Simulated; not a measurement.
# HfNb2CN2: one candidate of a structure search, part 3 of 3

Aim: relax a trial structure of HfNb2CN2 and see where it ends.

DFT PBE, scalar-relativistic, plane waves, PAW.

## Step 4: Final relaxation

The end of the coarse run is made exact in the group found at a tolerance of 0.06 Å and reduced to its primitive cell.

The input, input.yaml:

```yaml
crystal:
  lattice:
    - [-1.9220987321, 1.9220987321, 5.8560667147]
    - [1.9220987321, -1.9220987321, 5.8560667147]
    - [1.9220987321, 1.9220987321, -5.8560667147]
  atoms:
    - { symbol: Hf, position: [0.0, 0.0, 0.0] }
    - { symbol: Nb, position: [0.75, 0.25, 0.5] }
    - { symbol: Nb, position: [0.25, 0.75, 0.5] }
    - { symbol: C, position: [0.5, 0.5, 0.0] }
    - { symbol: "N", position: [0.3143235114, 0.3143235114, 0.0] }
    - { symbol: "N", position: [0.6856764886, 0.6856764886, 0.0] }
basis:
  ecutwfc: 420
kpoints:
  mp_grid: { grid: [14, 14, 14] }
hamiltonian:
  xc: pbe
scf:
  occupations: { method: gaussian, width: 0.1 }
output:
  forces: true
  stress: true
  eigenvalues: true
  write_density: true
  write_potential: true
  elf: true
  volumetric_format: npy
relax:
  adjacent_minimum: "off"
  f_tol: 0.01
  max_steps: 80
  cell: { stress_tol: 0.05 }
```

Run with:

```sh
$ dft run input.yaml --threads 1 --pin off --max-ram 2560MiB --backend cpu --events-out ev --progress --plain --runs-dir out
```

What it wrote:

```text
Warning: RAYON_NUM_THREADS=1 ignored (pool sized by the plan → 1); use --threads N
Engine: dft, aarch64-unknown-linux-gnu
Pseudopotentials: kind: paw
Pseudopotential: Hf, paw, valence charge 26, recommended cutoff 420 eV (normal), Hf.paw
Pseudopotential: Nb, paw, valence charge 13, recommended cutoff 420 eV (normal), Nb.paw
Pseudopotential: C, paw, valence charge 4, recommended cutoff 420 eV (normal), C.paw
Pseudopotential: N, paw, valence charge 5, recommended cutoff 420 eV (normal), N.paw
Functional definition: PBE
  parameter kappa = 0.804
  parameter beta = 0.06672455060314922
  exchange = pbe_x(kappa = kappa, mu = beta*pi^2/3)
  correlation = pbe_c(beta = beta)
Crystal: 6 atoms, lattice volume = 86.540 Å³
Basis set: ecut = 420 eV, 1703 PW (Γ), exchange–correlation on 90×90×90 points (8 copies of the dense FFT grid, shifted against one another)
Bands: 40, of which v1, the nominal top of the filled ones, is band 33 counted from 1 (32 counted from 0)
Symmetry: 16 space group operations
Space group: I4/mmm (ITA 139), of the structure as read, at distance tolerance 4.4e-5 Å
k-points: 244 of 2744
Non-local potential: Hf, projectors of the file, l = 0: 3, l = 1: 2, l = 2: 2, l = 3: 3
Non-local potential: Nb, projectors of the file, l = 0: 3, l = 1: 2, l = 2: 2, l = 3: 1
Non-local potential: C, projectors of the file, l = 0: 2, l = 1: 2, l = 2: 1
Non-local potential: N, projectors of the file, l = 0: 2, l = 1: 2, l = 2: 1
PAW form: soft (Blöchl's): semilocal exchange-correlation on the pseudo side does not see the compensation charge
PAW one-centre angular grid: Hf, 590 points (default); XC on 64 Gauss nodes
PAW one-centre angular grid: Nb, 590 points (default); XC on 64 Gauss nodes
PAW one-centre angular grid: C, 110 points (default); XC on 64 Gauss nodes
PAW one-centre angular grid: N, 110 points (default); XC on 64 Gauss nodes
Initial density: superposition of atomic densities (neutral atoms: chi_scale 0, normalization atom), corrected by the library's trained network
Initial wavefunctions: pseudopotential atomic-orbital guess
Functional: x = pbe(κ = 0.804, μ = 0.2195149727645171), c = pbe(β = 0.06672455060314922)
SCF iter   1: F=—  HF=-25842.648327 eV  |F-HF|=—  |Δ(HF+E_count)|=         —  Δρ=1.17e-2  dr2=1.66e-1  ethr=1.77e-3  ⟨swp⟩=4.9  Hψ=34212  notcnv=0
preconditioner: auto → Kerker (q_TF=auto, 2.608 Å⁻¹)  [metal: Δε(μ)=0.007 eV  Ē_g=9.883 eV  σ=0.100 eV  W_gap=0.04  n_scr=32 (ndim 8)  ℏωp=25.9 eV  f_vac=0.000  D(μ)=2.17/eV (n_scr^D=10)]
SCF iter   2: F=—  HF=-25842.633639 eV  |F-HF|=—  |Δ(HF+E_count)|=   1.47e-2  Δρ=5.96e-3  dr2=2.91e-2  ethr=2.51e-4  ⟨swp⟩=1.0  Hψ=11712  notcnv=0  defer=8
SCF iter   3: F=—  HF=-25842.631339 eV  |F-HF|=—  |Δ(HF+E_count)|=   2.30e-3  Δρ=2.41e-3  dr2=5.52e-3  ethr=4.41e-5  ⟨swp⟩=2.0  Hψ=13520  notcnv=0  defer=8
SCF iter   4: F=—  HF=-25842.630602 eV  |F-HF|=—  |Δ(HF+E_count)|=   7.36e-4  Δρ=7.17e-4  dr2=5.34e-4  ethr=8.37e-6  ⟨swp⟩=2.0  Hψ=13943  notcnv=0  defer=8
SCF iter   5: F=—  HF=-25842.630494 eV  |F-HF|=—  |Δ(HF+E_count)|=   1.08e-4  Δρ=3.09e-4  dr2=1.04e-4  ethr=8.10e-7  ⟨swp⟩=2.1  Hψ=15711  notcnv=0  defer=8
SCF iter   6: F=—  HF=-25842.630464 eV  |F-HF|=—  |Δ(HF+E_count)|=   2.98e-5  Δρ=1.49e-4  dr2=2.03e-5  ethr=1.58e-7  ⟨swp⟩=2.1  Hψ=13983  notcnv=0  defer=8
SCF iter   7: F=—  HF=-25842.630475 eV  |F-HF|=—  |Δ(HF+E_count)|=   1.08e-5  Δρ=4.65e-5  dr2=3.20e-6  ethr=3.07e-8  ⟨swp⟩=2.0  Hψ=17547  notcnv=0  defer=14
SCF iter   8: F=—  HF=-25842.630475 eV  |F-HF|=—  |Δ(HF+E_count)|=   2.87e-7  Δρ=1.82e-5  dr2=3.70e-7  ethr=4.85e-9  ⟨swp⟩=2.0  Hψ=13891  notcnv=0  defer=14
SCF iter   9: F=-25842.630475 eV  HF=-25842.630475 eV  |F-HF|=2.27e-8  |Δ(HF+E_count)|=   7.52e-8  Δρ=4.89e-6  dr2=3.56e-8  ethr=1.52e-10  ⟨swp⟩=12.7  Hψ=64361  notcnv=0
SCF 1 converged in 9 iterations: F = -25842.630475 eV  dr2 = 3.56e-8
  Residual-converged pass: ⟨swp⟩=1.0  Hψ=10739  notcnv=0  max |occ|·‖R‖ = 7.1e-9 eV (tolerance 1.0e-8 eV)  dr2=3.56e-8  dr2_onsite=3.01e-8  max |Δocc| = 1.2e-10
relax step   1: F+E_penalty+E_count = -25842.63047466 eV  Δ(F+E_penalty+E_count) = +0.000e0 eV  max|allowed force component| = 7.442e-2 eV/Å  Δτ_max = 0.0000 Å  P = -0.323 GPa  Ω = 86.540 Å³  (9 SCF iters, dr2 threshold 1.00e-7 eV, accepted)
Crystal: 6 atoms, lattice volume = 86.414 Å³
Basis set: ecut = 420 eV, 1687 PW (Γ), exchange–correlation on 90×90×90 points (8 copies of the dense FFT grid, shifted against one another)
Initial density: handed on by an earlier stage of this run
Initial wavefunctions: those handed on with the density
iter 1 solved again at ethr=3.88e-7 eV; its pass at ethr=3.10e-3 eV (dr2=2.56e-4 eV) is discarded
SCF iter   1: F=—  HF=-25842.631194 eV  |F-HF|=—  |Δ(HF+E_count)|=         —  Δρ=4.14e-4  dr2=2.54e-4  ethr=3.88e-7  ⟨swp⟩=2.4  Hψ=45631  notcnv=0
preconditioner: auto → Kerker (q_TF=auto, 2.608 Å⁻¹)  [metal: Δε(μ)=0.014 eV  Ē_g=9.862 eV  σ=0.100 eV  W_gap=0.08  n_scr=32 (ndim 8)  ℏωp=25.9 eV  f_vac=0.000  D(μ)=2.28/eV (n_scr^D=12)]
SCF iter   2: F=—  HF=-25842.631144 eV  |F-HF|=—  |Δ(HF+E_count)|=   4.99e-5  Δρ=1.74e-4  dr2=3.65e-5  ethr=3.86e-7  ⟨swp⟩=2.0  Hψ=13657  notcnv=0
SCF iter   3: F=—  HF=-25842.631140 eV  |F-HF|=—  |Δ(HF+E_count)|=   4.17e-6  Δρ=8.18e-5  dr2=9.63e-6  ethr=5.52e-8  ⟨swp⟩=2.2  Hψ=14111  notcnv=0
SCF iter   4: F=—  HF=-25842.631139 eV  |F-HF|=—  |Δ(HF+E_count)|=   1.13e-6  Δρ=3.00e-5  dr2=1.17e-6  ethr=1.46e-8  ⟨swp⟩=2.0  Hψ=14353  notcnv=0
SCF iter   5: F=-25842.631139 eV  HF=-25842.631139 eV  |F-HF|=2.41e-7  |Δ(HF+E_count)|=   2.50e-7  Δρ=1.48e-5  dr2=3.36e-7  ethr=5.63e-10  ⟨swp⟩=9.0  Hψ=74108  notcnv=0
SCF 2 converged in 5 iterations: F = -25842.631139 eV  dr2 = 3.36e-7
relax step   2: F+E_penalty+E_count = -25842.63113869 eV  Δ(F+E_penalty+E_count) = -6.640e-4 eV  max|allowed force component| = 2.831e-2 eV/Å  Δτ_max = 0.0036 Å  P = +0.047 GPa  Ω = 86.414 Å³  energy of the carried Pulay correction = +2.251e-4 eV  (5 SCF iters, dr2 threshold 3.72e-7 eV, accepted)
Crystal: 6 atoms, lattice volume = 86.585 Å³
iter 1 solved again at ethr=3.56e-7 eV; its pass at ethr=3.10e-3 eV (dr2=2.35e-4 eV) is discarded
SCF iter   1: F=—  HF=-25842.630955 eV  |F-HF|=—  |Δ(HF+E_count)|=         —  Δρ=3.69e-4  dr2=2.24e-4  ethr=3.56e-7  ⟨swp⟩=2.1  Hψ=45136  notcnv=0
preconditioner: auto → Kerker (q_TF=auto, 2.608 Å⁻¹)  [metal: Δε(μ)=0.011 eV  Ē_g=9.860 eV  σ=0.100 eV  W_gap=0.06  n_scr=32 (ndim 8)  ℏωp=25.9 eV  f_vac=0.000  D(μ)=2.29/eV (n_scr^D=12)]
SCF iter   2: F=—  HF=-25842.630936 eV  |F-HF|=—  |Δ(HF+E_count)|=   1.95e-5  Δρ=1.93e-4  dr2=4.75e-5  ethr=3.40e-7  ⟨swp⟩=1.9  Hψ=10152  notcnv=0
SCF iter   3: F=—  HF=-25842.630943 eV  |F-HF|=—  |Δ(HF+E_count)|=   7.45e-6  Δρ=7.44e-5  dr2=1.24e-5  ethr=7.20e-8  ⟨swp⟩=1.3  Hψ=10185  notcnv=0
SCF iter   4: F=—  HF=-25842.630942 eV  |F-HF|=—  |Δ(HF+E_count)|=   1.75e-6  Δρ=3.36e-5  dr2=1.45e-6  ethr=1.88e-8  ⟨swp⟩=2.0  Hψ=14248  notcnv=0
SCF iter   5: F=—  HF=-25842.630941 eV  |F-HF|=—  |Δ(HF+E_count)|=   8.45e-7  Δρ=2.07e-5  dr2=4.00e-7  ethr=2.20e-9  ⟨swp⟩=2.0  Hψ=17764  notcnv=0
SCF iter   6: F=—  HF=-25842.630941 eV  |F-HF|=—  |Δ(HF+E_count)|=   6.33e-8  Δρ=9.72e-6  dr2=6.52e-8  ethr=6.06e-10  ⟨swp⟩=2.0  Hψ=14224  notcnv=0
SCF iter   7: F=-25842.630941 eV  HF=-25842.630941 eV  |F-HF|=1.80e-9  |Δ(HF+E_count)|=   4.74e-9  Δρ=2.13e-6  dr2=3.47e-9  ethr=7.59e-11  ⟨swp⟩=7.2  Hψ=54459  notcnv=0
SCF 3 converged in 7 iterations: F = -25842.630941 eV  dr2 = 3.47e-9
relax step   3: F+E_penalty+E_count = -25842.63094065 eV  Δ(F+E_penalty+E_count) = +1.980e-4 eV  max|allowed force component| = 8.862e-3 eV/Å  Δτ_max = 0.0056 Å  P = -0.026 GPa  Ω = 86.585 Å³  energy of the carried Pulay correction = -8.117e-5 eV  (7 SCF iters, dr2 threshold 5.01e-8 eV, accepted)
Crystal: 6 atoms, lattice volume = 86.528 Å³
iter 1 solved again at ethr=3.01e-8 eV; its pass at ethr=3.10e-3 eV (dr2=1.98e-5 eV) is discarded
SCF iter   1: F=—  HF=-25842.631095 eV  |F-HF|=—  |Δ(HF+E_count)|=         —  Δρ=1.16e-4  dr2=1.93e-5  ethr=3.01e-8  ⟨swp⟩=2.4  Hψ=46678  notcnv=0
preconditioner: auto → Kerker (q_TF=auto, 2.608 Å⁻¹)  [metal: Δε(μ)=0.009 eV  Ē_g=9.859 eV  σ=0.100 eV  W_gap=0.05  n_scr=32 (ndim 8)  ℏωp=25.9 eV  f_vac=0.000  D(μ)=2.30/eV (n_scr^D=12)]
SCF iter   2: F=—  HF=-25842.631075 eV  |F-HF|=—  |Δ(HF+E_count)|=   1.99e-5  Δρ=4.94e-5  dr2=2.07e-6  ethr=2.93e-8  ⟨swp⟩=2.0  Hψ=12428  notcnv=0
SCF iter   3: F=—  HF=-25842.631074 eV  |F-HF|=—  |Δ(HF+E_count)|=   3.96e-7  Δρ=2.41e-5  dr2=7.28e-7  ethr=3.14e-9  ⟨swp⟩=2.0  Hψ=12294  notcnv=0
SCF iter   4: F=—  HF=-25842.631074 eV  |F-HF|=—  |Δ(HF+E_count)|=   1.51e-7  Δρ=9.75e-6  dr2=1.95e-7  ethr=1.10e-9  ⟨swp⟩=2.0  Hψ=17792  notcnv=0
SCF iter   5: F=—  HF=-25842.631074 eV  |F-HF|=—  |Δ(HF+E_count)|=   7.59e-8  Δρ=4.73e-6  dr2=4.15e-8  ethr=2.95e-10  ⟨swp⟩=2.0  Hψ=13768  notcnv=0
SCF iter   6: F=-25842.631074 eV  HF=-25842.631074 eV  |F-HF|=1.26e-9  |Δ(HF+E_count)|=   7.09e-9  Δρ=1.33e-6  dr2=1.66e-9  ethr=4.94e-11  ⟨swp⟩=7.0  Hψ=53195  notcnv=0
SCF 4 converged in 6 iterations: F = -25842.631074 eV  dr2 = 1.66e-9
relax step   4: F+E_penalty+E_count = -25842.63107411 eV  Δ(F+E_penalty+E_count) = -1.335e-4 eV  max|allowed force component| = 3.989e-4 eV/Å  Δτ_max = 0.0009 Å  P = -0.016 GPa  Ω = 86.528 Å³  energy of the carried Pulay correction = +2.252e-5 eV  (6 SCF iters, dr2 threshold 3.26e-8 eV, accepted)
Initial wavefunctions: pseudopotential atomic-orbital guess (no wavefunctions were taken with the density)
iter 1 solved again at ethr=9.19e-8 eV; its pass at ethr=3.10e-3 eV (dr2=6.07e-5 eV) is discarded
SCF iter   1: F=—  HF=-25842.631058 eV  |F-HF|=—  |Δ(HF+E_count)|=         —  Δρ=7.13e-6  dr2=3.56e-9  ethr=9.19e-8  ⟨swp⟩=3.0  Hψ=59193  notcnv=0
eigensolver tolerance schedule: the retry pair's looser diagonalisation over-reported the residual by 17058.89 of it (diagonalisation noise at 1.02 of the residual, at the tolerance the schedule requests for it); recorded, not acted on — ethr = c·dr2/N_el stays at c = 1.0e-1
SCF iter   2: F=—  HF=-25842.631072 eV  |F-HF|=—  |Δ(HF+E_count)|=   1.40e-5  Δρ=3.66e-6  dr2=1.45e-9  ethr=5.39e-12  ⟨swp⟩=3.1  Hψ=23558  notcnv=0
SCF iter   3: F=—  HF=-25842.631072 eV  |F-HF|=—  |Δ(HF+E_count)|=   2.67e-8  Δρ=1.99e-6  dr2=4.51e-10  ethr=2.19e-12  ⟨swp⟩=2.0  Hψ=17715  notcnv=0
SCF iter   4: F=—  HF=-25842.631073 eV  |F-HF|=—  |Δ(HF+E_count)|=   8.71e-9  Δρ=8.88e-7  dr2=1.76e-10  ethr=1.00e-12  ⟨swp⟩=2.6  Hψ=14497  notcnv=0
SCF iter   5: F=-25842.631073 eV  HF=-25842.631073 eV  |F-HF|=7.28e-12  |Δ(HF+E_count)|=   1.89e-9  Δρ=1.69e-7  dr2=2.87e-11  ethr=1.00e-12  ⟨swp⟩=4.8  Hψ=43327  notcnv=0
SCF 5 converged in 5 iterations: F = -25842.631073 eV  dr2 = 2.87e-11
relax step   5: F+E_penalty+E_count = -25842.63107251 eV  Δ(F+E_penalty+E_count) = +1.605e-6 eV  max|allowed force component| = 4.009e-4 eV/Å  Δτ_max = 0.0000 Å  P = -0.016 GPa  Ω = 86.528 Å³  stress off target by 2.06e-2 GPa  SCF on the basis re-selected at this cell (its energy is not comparable with the rows above)  (5 SCF iters)
basis re-selected at this cell: Δ(F+E_penalty+E_count) = +1.605e-6 eV, ΔP = -0.000 GPa vs the last step (what re-selecting the basis moved, of the pressure what is left beyond the Pulay correction that the steps carried, after the strain that the cell walked since its last selection, with what the two solves' SCF thresholds leave and, on support functions, any second-order correction that the steps lacked; it is no measure of the basis error at this ecutwfc). This SCF's stress stands 2.06e-2 GPa from its target on what of the cell is left free (relax.cell.stress_tol is 5.00e-2 GPa) and its largest allowed force component is 4.01e-4 eV/Å (relax.f_tol is 1.00e-2 eV/Å): within both
SCF converged after 5 iterations
Free energy (F): -25842.631073 eV
Harris-Foulkes:  -25842.631073 eV  (|F-HF|=7.28e-12)
Internal energy: -25842.619571 eV  (E = F + TS)
E sigma→0 (E₀):  -25842.625322 eV
Entropy (-TS):   -0.011502 eV (-1.917 meV/atom)
Fermi energy:    15.110361 eV
--- Per-component energies (eV) ---
  E_band       = -257.376117
  E_kinetic    = 1550.797480
  E_local      = -8005.672890  (includes V_loc(G=0)·N_el)
  E_nonlocal   = -888.223462
  E_hartree    = 3406.610003
  E_xc         = -815.567172
  E_vxc        = -899.540289  (∫ρ·V_xc dr)
  E_paw        = -13423.039659  (= ΣΔE_a)
  E_vpaw       = 1172.043036  (= ΣTr[D̂ρ^β])
  E_aug_tail   = 0.000204  (compensation charges beyond the density's cutoff)
  E_ewald      = -7667.524076
  E_smearing   = -0.011502  (= −TS)
  E_closure    = 0.000000  (closes the sum)
  Σ components = -25842.631073   (vs F -25842.631073, Δ=0.00e0)
--- Forces (eV/Å), atoms counted from 1 ---
  atom   1  Hf     0.00000000     0.00000000    -0.00000000
  atom   2  Nb    -0.00000000    -0.00000000     0.00000000
  atom   3  Nb    -0.00000000    -0.00000000     0.00000000
  atom   4  C      0.00000000     0.00000000     0.00000000
  atom   5  N      0.00000000    -0.00000000    -0.00040088
  atom   6  N      0.00000000     0.00000000     0.00040088
  max |Σ_I F_I| component: 8.24e-18 eV/Å
--- Stress (GPa, compression-positive) ---
       -0.020617       0.000000       0.000000
        0.000000      -0.020617       0.000000
       -0.000000       0.000000      -0.006369
  P = ⅓ Tr σ = -0.0159 GPa (-0.159 kbar)
--- Band table (eV; the first three rows and the last of 244) ---
  k-point 0: bands = ["-47.8727", "-40.3710", "-39.9693", "-17.1032", "-17.1032", "-16.6435", "-16.3737", "-16.3737", "-16.3671", "-16.1135", "-15.7945", "-15.7945", "-0.9596", "-0.7698", "2.1267", "2.1361", "2.1361", "2.1383", "2.1443", "2.1629", "2.1629", "5.0352", "8.6642", "9.3945", "9.3945", "11.0371", "11.2951", "11.4099", "11.4099", "13.0181", "14.7989", "15.0503", "15.0503", "16.3290", "16.3290", "16.5055", "16.8657", "17.4276", "17.4857", "18.3095"]
  k-point 1: bands = ["-47.8726", "-40.3610", "-39.9792", "-17.1250", "-17.0343", "-16.6327", "-16.3769", "-16.3762", "-16.3651", "-16.1231", "-15.8894", "-15.7844", "-0.8668", "-0.6931", "2.1270", "2.1357", "2.1360", "2.1384", "2.1442", "2.1627", "2.1630", "5.1119", "8.6568", "9.1739", "9.4426", "11.1859", "11.2984", "11.3947", "11.4728", "13.1320", "14.3557", "14.5662", "15.6127", "15.8802", "15.9465", "16.8592", "17.2037", "17.4765", "17.4881", "17.9982"]
  k-point 2: bands = ["-47.8722", "-40.3328", "-40.0067", "-17.1850", "-16.8385", "-16.6032", "-16.3861", "-16.3833", "-16.3596", "-16.1491", "-16.1484", "-15.7563", "-0.6158", "-0.4781", "2.1278", "2.1348", "2.1355", "2.1389", "2.1438", "2.1623", "2.1635", "5.3190", "8.6515", "8.7549", "9.5614", "10.9506", "11.3364", "11.4659", "11.8423", "13.2388", "13.9381", "14.1528", "15.3698", "15.4074", "16.2643", "16.6746", "16.9788", "17.2612", "17.4856", "17.8144"]
  k-point 243: bands = ["-47.8727", "-40.3710", "-39.9693", "-17.1045", "-17.1045", "-16.5500", "-16.4639", "-16.3719", "-16.3719", "-16.1134", "-15.7948", "-15.7948", "-0.8715", "-0.8280", "2.1271", "2.1365", "2.1365", "2.1369", "2.1443", "2.1629", "2.1629", "4.9285", "8.8705", "9.4081", "9.4081", "10.6248", "11.2965", "11.2965", "11.3024", "14.1777", "14.7576", "15.0416", "15.0416", "15.1608", "16.7872", "16.7872", "16.9199", "17.4334", "17.8282", "17.8397"]
--- Relaxed structure (4 steps of the walk, 4 accepted, 1 SCFs on fresh bases) ---
  F+E_penalty+E_count = -25842.63107251 eV   max|allowed force component| = 4.009e-4 eV/Å   (the final SCF, on the basis selected at the relaxed cell)
  cell:  # Å, volume = 86.5275 Å³
    - [-1.9227897499836544, 1.9227897499836544, 5.851007311441063]
    - [1.9227897499836544, -1.9227897499836544, 5.851007311441063]
    - [1.9227897499836544, 1.9227897499836544, -5.851007311441063]
  atoms:
    - { symbol: Hf, position: [-1.388562782802565e-20, -1.3885627828026034e-20, -4.679882509377971e-34] }
    - { symbol: Nb, position: [0.75, 0.25000000000000006, 0.5] }
    - { symbol: Nb, position: [0.25000000000000006, 0.75, 0.5] }
    - { symbol: C, position: [0.5, 0.5, 4.045520859725872e-34] }
    - { symbol: N, position: [0.31361796683980486, 0.31361796683980486, 6.992122711951742e-35] }
    - { symbol: N, position: [0.6863820331601952, 0.6863820331601952, 1.0432628771293886e-34] }
```

Wall time 7.6 min (1 thread of Arm Neoverse N1, shared host); peak memory 0.96 GiB.

Relaxation path:

```
step  energy from step 1 (eV/cell)  largest force component (eV/Å)  pressure (GPa)  volume (Å³)
   1                        0.0000                          0.0744           -0.32        86.54
   2                       -0.0007                          0.0283            0.05        86.41
   3                       -0.0005                          0.0089           -0.03        86.59
   4                       -0.0006                          0.0004           -0.02        86.53
   5                       -0.0006                          0.0004           -0.02        86.53
```

Step 1 is the start. Step 5 repeats the geometry before it on a plane-wave basis chosen anew for that cell, so its energy need not be comparable with the rows above.

Lengths and angles in the start's conventional setting:

|  | before | after | change |
| --- | --- | --- | --- |
| a (Å) | 3.844 | 3.846 | 0.0 % |
| b (Å) | 3.844 | 3.846 | 0.0 % |
| c (Å) | 11.712 | 11.702 | -0.1 % |
| volume (Å³/atom) | 14.42 | 14.42 | 0.0 % |
| shortest distance (Å) | 2.064 | 2.062 | -0.1 % |
| space group (0.01 Å) | I4/mmm | I4/mmm | same |

The run keeps the 16 symmetry operations of the start, so it could not have lowered the symmetry.

Axes a, b and c in the maps are those of this run's conventional cell (a, b, c = 3.846, 3.846, 11.702 Å).

Density in a lattice plane of the grid's cell (edges 3.85 and 11.70 Å, at 0.000 of the third edge), which holds Hf and Nb and C and N.

Values in e/Å³, 12 rows by 6 columns:
```
 0.82  0.29  0.10  0.08  0.10  0.29
 0.15  0.15  0.29  0.65  0.29  0.15
 0.92  0.56  3.06  4.29  3.06  0.56
 3.42  1.25  0.33  0.65  0.33  1.25
 0.33  0.20  0.10  0.08  0.10  0.20
 1.41  1.05  0.20  0.10  0.20  1.05
 0.33  0.20  0.10  0.08  0.10  0.20
 3.42  1.25  0.33  0.65  0.33  1.25
 0.92  0.56  3.06  4.29  3.06  0.56
 0.15  0.15  0.29  0.65  0.29  0.15
 0.82  0.29  0.10  0.08  0.10  0.29
35.47  6.58  0.18  0.10  0.18  6.58
```
Columns run along the first of these edges and rows up along the second, over one cell in 6 and 12 even steps from the bottom left corner. Atoms in the plane (fractional): Hf at (0.00, 0.00), Nb at (0.50, 0.75), Nb at (0.50, 0.25), C at (0.00, 0.50), N at (0.00, 0.31), N at (0.00, 0.69).

ELF in the same plane.

Values, 12 rows by 6 columns:
```
0.37 0.15 0.18 0.23 0.18 0.15
0.44 0.32 0.19 0.42 0.19 0.32
0.72 0.38 0.69 0.06 0.69 0.38
0.29 0.79 0.14 0.42 0.14 0.79
0.26 0.18 0.16 0.23 0.16 0.19
0.06 0.89 0.63 0.24 0.63 0.89
0.26 0.19 0.16 0.23 0.16 0.18
0.29 0.79 0.14 0.42 0.14 0.79
0.72 0.38 0.69 0.06 0.69 0.38
0.44 0.32 0.19 0.42 0.19 0.32
0.37 0.15 0.18 0.23 0.18 0.15
0.76 0.76 0.09 0.24 0.09 0.76
```
Columns run along the first of these edges and rows up along the second, over one cell in 6 and 12 even steps from the bottom left corner. Atoms in the plane (fractional): Hf at (0.00, 0.00), Nb at (0.50, 0.75), Nb at (0.50, 0.25), C at (0.00, 0.50), N at (0.00, 0.31), N at (0.00, 0.69).

Both are smooth fields of the valence electrons: close to the nuclei they are not physical.

The highest ELF values outside the cores: 0.91 in the shell around C, 0.7 Å from C; 0.90 beside C, off the lines to its neighbours, 0.8 Å from C; 0.82 in the shell around N, 0.6 Å from N.

## Step 5: What came out

What follows sums up all 3 parts. Changes of volume or cell count from the first structure of part 1.

| quantity | value |
| --- | --- |
| symmetry at the end (tolerance 0.05 Å) | space group I4/mmm (No. 139) |
| conventional cell | a = 3.846 Å, b = 3.846 Å, c = 11.702 Å, α = 90.00°, β = 90.00°, γ = 90.00° |
| volume | 14.42 Å³/atom |
| energy over the elements (uncorrected; H, N, O, F and Cl as molecules) | +0.38 eV/atom |
| gap on the mesh | none (metal) |

In words: The space group I4/mmm (No. 139) is kept, and the volume per atom grows by 15.4 % from the first guess. The formation energy is positive, so the separate elements lie lower. No finished test with a distortion of lower symmetry is shown, so the end may be a saddle point. Spin-orbit coupling is left out for Hf. Other magnetic orders were not searched.
